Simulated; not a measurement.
**ClFGaH5N2Si: one molecule under many settings**

Aim: run ClFGaH5N2Si under a spread of inputs, and see what each costs and gives.

Method: the settings change from run to run; program: unnamed code, Gaussian basis.

## 1. The geometry

An earlier PBE0-D4 in a triple-zeta def2 set relaxation fixed the geometry.

SMILES `N[SiH](N)[Ga]([F])[Cl]`, 11 atoms, charge 0, spin multiplicity 1.

Atoms are counted from 1 here; the program's logs count them from 0.

Bond lengths: N1–Si2 1.702 Å, N1–H7 1.007 Å, N1–H8 1.006 Å, Si2–N3 1.707 Å, Si2–Ga4 2.420 Å, Si2–H9 1.490 Å, N3–H10 1.007 Å, N3–H11 1.007 Å, Ga4–F5 1.757 Å, Ga4–Cl6 2.164 Å. Angles: Si2–N1–H7 123.0°, Si2–N1–H8 122.1°, H7–N1–H8 113.0°, N1–Si2–N3 110.3°, N1–Si2–Ga4 99.9°, N1–Si2–H9 118.0°, N3–Si2–Ga4 117.7°, N3–Si2–H9 103.8°, Ga4–Si2–H9 107.9°, Si2–N3–H10 122.0°, Si2–N3–H11 120.6°, H10–N3–H11 112.2°, Si2–Ga4–F5 128.0°, Si2–Ga4–Cl6 121.6°, F5–Ga4–Cl6 110.4°.

## 2. BHLYP/6-31G*

Options: charge +1, multiplicity 2, atoms shaken by 0.15 Å, D4 dispersion.

The input, in.yaml:

```yaml
crystal:
  periodic: [false, false, false]
  atoms:
    - {symbol: N, position_ang: [-0.851628, -1.100978, 0.388995]}
    - {symbol: Si, position_ang: [0.445282, 0.093100, 0.447832]}
    - {symbol: N, position_ang: [1.953422, -0.855508, -0.254331]}
    - {symbol: Ga, position_ang: [-0.521882, 1.871172, -0.627404]}
    - {symbol: F, position_ang: [0.076848, 3.325217, -0.590471]}
    - {symbol: Cl, position_ang: [-2.531227, 1.899945, -1.144183]}
    - {symbol: H, position_ang: [-0.924619, -2.345417, 0.442412]}
    - {symbol: H, position_ang: [-1.900562, -1.227454, -0.131184]}
    - {symbol: H, position_ang: [0.476177, 0.160239, 1.997601]}
    - {symbol: H, position_ang: [1.848792, -0.903441, -1.287904]}
    - {symbol: H, position_ang: [2.559129, -0.404569, 0.204771]}
basis:
  gaussian: {orbitals: "6-31G*"}
total_charge: 1
magnetization: {spin_polarized: true, initial_magnetization: 1}
hamiltonian: {xc: {name: BHLYP}, dispersion: d4}
```

The run is started by

```bash
$ dft run in.yaml --threads 2 --pin off --events-out ev --progress --plain --max-ram 32768MiB --backend cpu
```

The log of the run:

```text
Functional definition: BHLYP
  name "BHLYP"
  cite "Becke, J. Chem. Phys. 98, 1372 (1993) doi:10.1063/1.464304"
  cite "Becke, Phys. Rev. A 38, 3098 (1988) doi:10.1103/PhysRevA.38.3098"
  cite "Lee, Yang & Parr, Phys. Rev. B 37, 785 (1988) doi:10.1103/PhysRevB.37.785"
  parameter a = 0.5
  exchange = (1 - a)*b88_x + a*exact_x
  correlation = lyp_c
1201 factors; integrals over basis functions are off by at most 9.7e-4 eV
mean field evaluation 1: about -78520.3803 eV, gradient 6.1e1 eV
mean field evaluation 2: about -78505.9616 eV, gradient 8.4e1 eV
mean field evaluation 4: about -78535.5023 eV, gradient 5.1e0 eV
mean field evaluation 8: about -78535.8238 eV, gradient 9.9e-1 eV
mean field evaluation 16: about -78535.9142 eV, gradient 2.4e-2 eV
mean field evaluation 32: about -78534.7086 eV, gradient 8.9e0 eV
mean field -78535.91425338 eV, -2886.1416152572 hartree, gradient 4.7e-5 eV, S^2 0.761219; 2 other end points of the search recorded, 0 dependent functions left out
reference -78535.91446179 eV, -2886.1416229159 hartree; 45, 44 occupied and 83, 84 virtual orbitals, 1201 factors
Total energy: -78536.30383955 eV, -2886.1559322848 hartree
```

Run time: 7.5 s. Hardware: 2 threads of AMD EPYC 7R13, shared host; peak memory 0.53 GiB.

⟨S²⟩ 0.761.

## 3. revPBE/x2c-TZVPPall

This run has unrestricted orbitals.

The input, in.yaml:

```yaml
crystal:
  periodic: [false, false, false]
  atoms:
    - {symbol: N, position_ang: [-0.946239, -1.328524, 0.222015]}
    - {symbol: Si, position_ang: [0.296163, -0.206377, 0.527196]}
    - {symbol: N, position_ang: [1.759756, -0.737334, -0.171544]}
    - {symbol: Ga, position_ang: [-0.720919, 1.793902, -0.377919]}
    - {symbol: F, position_ang: [0.018983, 3.368842, -0.619970]}
    - {symbol: Cl, position_ang: [-2.770890, 1.809273, -1.071876]}
    - {symbol: H, position_ang: [-0.889943, -2.296250, 0.494711]}
    - {symbol: H, position_ang: [-1.880324, -1.040870, -0.017643]}
    - {symbol: H, position_ang: [0.658197, 0.065874, 1.946498]}
    - {symbol: H, position_ang: [1.829914, -0.971843, -1.148169]}
    - {symbol: H, position_ang: [2.645303, -0.456704, 0.216692]}
basis:
  gaussian: {orbitals: x2c-TZVPPall}
magnetization: {spin_polarized: true, initial_magnetization: 0}
hamiltonian: {xc: {name: revPBE}}
output: {forces: true}
```

The run is started by

```bash
$ dft run in.yaml --threads 2 --pin off --events-out ev --progress --plain --max-ram 32768MiB --backend cuda --devices 0, --max-vram 18GiB
```

The log of the run, shortened:

```text
Functional definition: revPBE
  name "revPBE"
  cite "Zhang & Yang, Phys. Rev. Lett. 80, 890 (1998) doi:10.1103/PhysRevLett.80.890"
  cite "Perdew, Burke & Ernzerhof, Phys. Rev. Lett. 77, 3865 (1996) doi:10.1103/PhysRevLett.77.3865"
[...]
1722 factors; their error is unknown
[...]
mean field -79132.61496370 eV, -2908.0699619032 hartree, gradient 2.3e-5 eV, S^2 0.000000; 0 other end points of the search recorded, 0 dependent functions left out
[...]
reference -79132.61502001 eV, -2908.0699639723 hartree; 45, 45 occupied and 250, 250 virtual orbitals, 1722 factors
Total energy: -79132.61502001 eV, -2908.0699639723 hartree
Relativity: scalar
Atom 0 at    -0.946239    -1.328524     0.222015 Å, force    -0.089614    -0.115432    -0.115895 eV/Å
Atom 1 at     0.296163    -0.206377     0.527196 Å, force    -0.078166     0.368661     0.181216 eV/Å
Atom 2 at     1.759756    -0.737334    -0.171544 Å, force     0.126513    -0.220083     0.020303 eV/Å
Atom 3 at    -0.720919     1.793902    -0.377919 Å, force     0.010531    -0.554973     0.216789 eV/Å
Atom 4 at     0.018983     3.368842    -0.619970 Å, force     0.330558     0.683222    -0.107424 eV/Å
Atom 5 at    -2.770890     1.809273    -1.071876 Å, force    -0.432200     0.027276    -0.158265 eV/Å
Atom 6 at    -0.889943    -2.296250     0.494711 Å, force    -0.002489    -0.348187     0.097423 eV/Å
Atom 7 at    -1.880324    -1.040870    -0.017643 Å, force    -0.317296     0.072389    -0.074568 eV/Å
Atom 8 at     0.658197     0.065874     1.946498 Å, force     0.063099     0.053016     0.179084 eV/Å
Atom 9 at     1.829914    -0.971843    -1.148169 Å, force     0.056967    -0.071193    -0.350716 eV/Å
Atom 10 at     2.645303    -0.456704     0.216692 Å, force     0.332096     0.105303     0.112053 eV/Å
Dipole moment:     0.436584    -0.860196     0.179285 e Å
```

Run time: 8 s. Hardware: 1 × H100 (card shared with other runs) with 2 threads of AMD EPYC 7R13, shared host; peak host memory 0.87 GiB.

Largest force 0.767 eV/Å, dipole 4.71 D, ⟨S²⟩ 0.000.

## 4. wPBEh/cc-pVTZ-DK

Set apart from the defaults: atoms shaken by 0.08 Å, high accuracy.

The input, in.yaml:

```yaml
crystal:
  periodic: [false, false, false]
  atoms:
    - {symbol: N, position_ang: [-0.933219, -1.342410, 0.219242]}
    - {symbol: Si, position_ang: [0.277260, -0.290996, 0.643196]}
    - {symbol: N, position_ang: [1.844256, -0.694429, -0.124362]}
    - {symbol: Ga, position_ang: [-0.781105, 1.699766, -0.403724]}
    - {symbol: F, position_ang: [0.131615, 3.340405, -0.591955]}
    - {symbol: Cl, position_ang: [-2.770221, 1.637082, -1.050691]}
    - {symbol: H, position_ang: [-1.031709, -2.188042, 0.500617]}
    - {symbol: H, position_ang: [-1.846911, -0.964358, -0.158999]}
    - {symbol: H, position_ang: [0.602438, 0.019672, 1.898905]}
    - {symbol: H, position_ang: [1.743479, -1.022813, -1.238635]}
    - {symbol: H, position_ang: [2.609936, -0.430664, 0.278389]}
basis:
  gaussian: {orbitals: cc-pVTZ-DK}
hamiltonian: {xc: {name: wPBEh}}
accuracy: high
```

Same command.

The log of the run, shortened:

```text
Functional definition: wPBEh
  name "wPBEh"
  cite "Heyd, Scuseria & Ernzerhof, J. Chem. Phys. 118, 8207 (2003) doi:10.1063/1.1564060"
  cite "Krukau, Vydrov, Izmaylov & Scuseria, J. Chem. Phys. 125, 224106 (2006) doi:10.1063/1.2404663"
  cite "Heyd & Scuseria, J. Chem. Phys. 120, 7274 (2004) doi:10.1063/1.1668634"
  cite "Ernzerhof & Perdew, J. Chem. Phys. 109, 3313 (1998) doi:10.1063/1.476928"
  cite "Perdew, Burke & Ernzerhof, Phys. Rev. Lett. 77, 3865 (1996) doi:10.1103/PhysRevLett.77.3865"
  parent pbe
[...]
4679 factors; integrals over basis functions are off by at most 5.7e-8 eV
133 factors; integrals over basis functions are off by at most 1.7e-9 eV
[...]
mean field -79120.72990501 eV, -2907.6331940522 hartree, gradient 4.0e-8 eV, S^2 0.000000; 0 other end points of the search recorded, 0 dependent functions left out
reference -79120.72990983 eV, -2907.6331942294 hartree; 45, 45 occupied and 226, 226 virtual orbitals, 4679 factors
Total energy: -79120.72990983 eV, -2907.6331942294 hartree
Relativity: scalar
```

It took 13 s on 1 × H100 (card shared with other runs) with 2 threads of AMD EPYC 7R13, shared host; peak host memory 1.3 GiB.

## 5. MP2/aug-cc-pVTZ

Set apart from the defaults: atoms shaken by 0.08 Å.

The input, in.yaml:

```yaml
crystal:
  periodic: [false, false, false]
  atoms:
    - {symbol: N, position_ang: [-0.911239, -1.470492, 0.222462]}
    - {symbol: Si, position_ang: [0.254532, -0.194314, 0.402453]}
    - {symbol: N, position_ang: [1.663678, -0.707526, -0.161793]}
    - {symbol: Ga, position_ang: [-0.804281, 1.842882, -0.366177]}
    - {symbol: F, position_ang: [-0.041491, 3.286332, -0.571592]}
    - {symbol: Cl, position_ang: [-2.744685, 1.699522, -1.038375]}
    - {symbol: H, position_ang: [-0.922548, -2.354289, 0.547759]}
    - {symbol: H, position_ang: [-2.004941, -0.907561, -0.057565]}
    - {symbol: H, position_ang: [0.559124, 0.149338, 1.873503]}
    - {symbol: H, position_ang: [1.778927, -0.948596, -1.093546]}
    - {symbol: H, position_ang: [2.564805, -0.382548, 0.189249]}
basis:
  gaussian: {orbitals: aug-cc-pVTZ}
hamiltonian: {xc: {name: HF}}
correlation: {method: mp2}
output: {forces: true}
```

The command is unchanged.

The log of the run, shortened:

```text
Functional definition: HF
  name "HF"
  cite "Fock, Z. Phys. 61, 126 (1930) doi:10.1007/BF01340294"
  parent pbe
[...]
2399 factors; integrals over basis functions are off by at most 1.2e-3 eV
[...]
mean field -78455.98803229 eV, -2883.2043808080 hartree, gradient 1.4e-6 eV, S^2 0.000000; 0 other end points of the search recorded, 0 dependent functions left out
22 core orbitals not correlated: weight in the atoms' cores, before any rotation towards them, 1.000 or more for the frozen orbitals, at most 0.000 for the correlated occupied ones
reference -78455.98803229 eV, -2883.2043808080 hartree; 23, 23 occupied and 367, 367 virtual orbitals, 2399 factors
second order -32.06008883 eV of doubles, -0.00000000 eV of singles
[...]
Total energy: -78488.04812113 eV, -2884.3825673416 hartree
Atom 0 at    -0.911239    -1.470492     0.222462 Å, force    -4.152847     7.291166    -3.074921 eV/Å
Atom 1 at     0.254532    -0.194314     0.402453 Å, force    -3.667882     0.822851     3.240762 eV/Å
Atom 2 at     1.663678    -0.707526    -0.161793 Å, force     4.475052    -0.454460     0.015413 eV/Å
Atom 3 at    -0.804281     1.842882    -0.366177 Å, force     0.208104    -3.800472     0.757646 eV/Å
Atom 4 at    -0.041491     3.286332    -0.571592 Å, force     1.563610     3.393200    -0.424629 eV/Å
Atom 5 at    -2.744685     1.699522    -1.038375 Å, force    -1.879357     0.096763    -0.589846 eV/Å
Atom 6 at    -0.922548    -2.354289     0.547759 Å, force    -0.394878    -3.379820     1.352401 eV/Å
Atom 7 at    -2.004941    -0.907561    -0.057565 Å, force     4.346781    -3.044503     1.331767 eV/Å
Atom 8 at     0.559124     0.149338     1.873503 Å, force    -0.058745    -0.098653    -0.691736 eV/Å
Atom 9 at     1.778927    -0.948596    -1.093546 Å, force     0.137906    -0.686517    -1.987541 eV/Å
Atom 10 at     2.564805    -0.382548     0.189249 Å, force    -0.577743    -0.139554     0.070683 eV/Å
Dipole moment:     0.338234    -0.437795     0.039337 e Å
```

Run time: 14 s. Hardware: 1 × H100 (card shared with other runs) with 2 threads of AMD EPYC 7R13, shared host; peak host memory 1.5 GiB.

Largest force 8.937 eV/Å, dipole 2.66 D.

## 6. B3LYP5/def2-TZVPD

Set apart from the defaults: the search for lower states set to full.

The input, in.yaml:

```yaml
crystal:
  periodic: [false, false, false]
  atoms:
    - {symbol: N, position_ang: [-0.946239, -1.328524, 0.222015]}
    - {symbol: Si, position_ang: [0.296163, -0.206377, 0.527196]}
    - {symbol: N, position_ang: [1.759756, -0.737334, -0.171544]}
    - {symbol: Ga, position_ang: [-0.720919, 1.793902, -0.377919]}
    - {symbol: F, position_ang: [0.018983, 3.368842, -0.619970]}
    - {symbol: Cl, position_ang: [-2.770890, 1.809273, -1.071876]}
    - {symbol: H, position_ang: [-0.889943, -2.296250, 0.494711]}
    - {symbol: H, position_ang: [-1.880324, -1.040870, -0.017643]}
    - {symbol: H, position_ang: [0.658197, 0.065874, 1.946498]}
    - {symbol: H, position_ang: [1.829914, -0.971843, -1.148169]}
    - {symbol: H, position_ang: [2.645303, -0.456704, 0.216692]}
basis:
  gaussian: {orbitals: def2-TZVPD}
hamiltonian: {xc: {name: B3LYP5}}
scf: {lower_state_search: full}
output: {forces: true}
```

The command is unchanged.

The log of the run, shortened:

```text
Functional definition: B3LYP5
  name "B3LYP5"
  cite "Stephens, Devlin, Chabalowski & Frisch, J. Phys. Chem. 98, 11623 (1994) doi:10.1021/j100096a001"
  cite "Becke, Phys. Rev. A 38, 3098 (1988) doi:10.1103/PhysRevA.38.3098"
  cite "Lee, Yang & Parr, Phys. Rev. B 37, 785 (1988) doi:10.1103/PhysRevB.37.785"
  cite "Vosko, Wilk & Nusair, Can. J. Phys. 58, 1200 (1980) doi:10.1139/p80-159"
[...]
1814 factors; their error is unknown
[...]
mean field -78557.78236455 eV, -2886.9452535200 hartree, gradient 1.2e-5 eV, S^2 0.000000; 0 other end points of the search recorded, 0 dependent functions left out
[...]
reference -78557.78270649 eV, -2886.9452660860 hartree; 45, 45 occupied and 257, 257 virtual orbitals, 1814 factors
Total energy: -78557.78270649 eV, -2886.9452660860 hartree
Atom 0 at    -0.946239    -1.328524     0.222015 Å, force    -0.052949    -0.052673     0.001178 eV/Å
Atom 1 at     0.296163    -0.206377     0.527196 Å, force     0.068266     0.085533     0.225958 eV/Å
Atom 2 at     1.759756    -0.737334    -0.171544 Å, force     0.055842    -0.031262    -0.025491 eV/Å
Atom 3 at    -0.720919     1.793902    -0.377919 Å, force     0.078668    -0.195107     0.097721 eV/Å
Atom 4 at     0.018983     3.368842    -0.619970 Å, force     0.152699     0.324496    -0.048842 eV/Å
Atom 5 at    -2.770890     1.809273    -1.071876 Å, force    -0.312710     0.033163    -0.113080 eV/Å
Atom 6 at    -0.889943    -2.296250     0.494711 Å, force    -0.021044    -0.085900     0.006203 eV/Å
Atom 7 at    -1.880324    -1.040870    -0.017643 Å, force    -0.071573    -0.029376    -0.013523 eV/Å
Atom 8 at     0.658197     0.065874     1.946498 Å, force    -0.026769    -0.019648    -0.069198 eV/Å
Atom 9 at     1.829914    -0.971843    -1.148169 Å, force     0.042316    -0.034838    -0.071636 eV/Å
Atom 10 at     2.645303    -0.456704     0.216692 Å, force     0.087254     0.005612     0.010711 eV/Å
Dipole moment:     0.424890    -0.851075     0.207665 e Å
```

Run time: 10 s. Hardware: 1 × H100 (card shared with other runs) with 2 threads of AMD EPYC 7R13, shared host; peak host memory 0.9 GiB.

Largest force 0.362 eV/Å, dipole 4.68 D.

(Continued in part 2 of 2.)
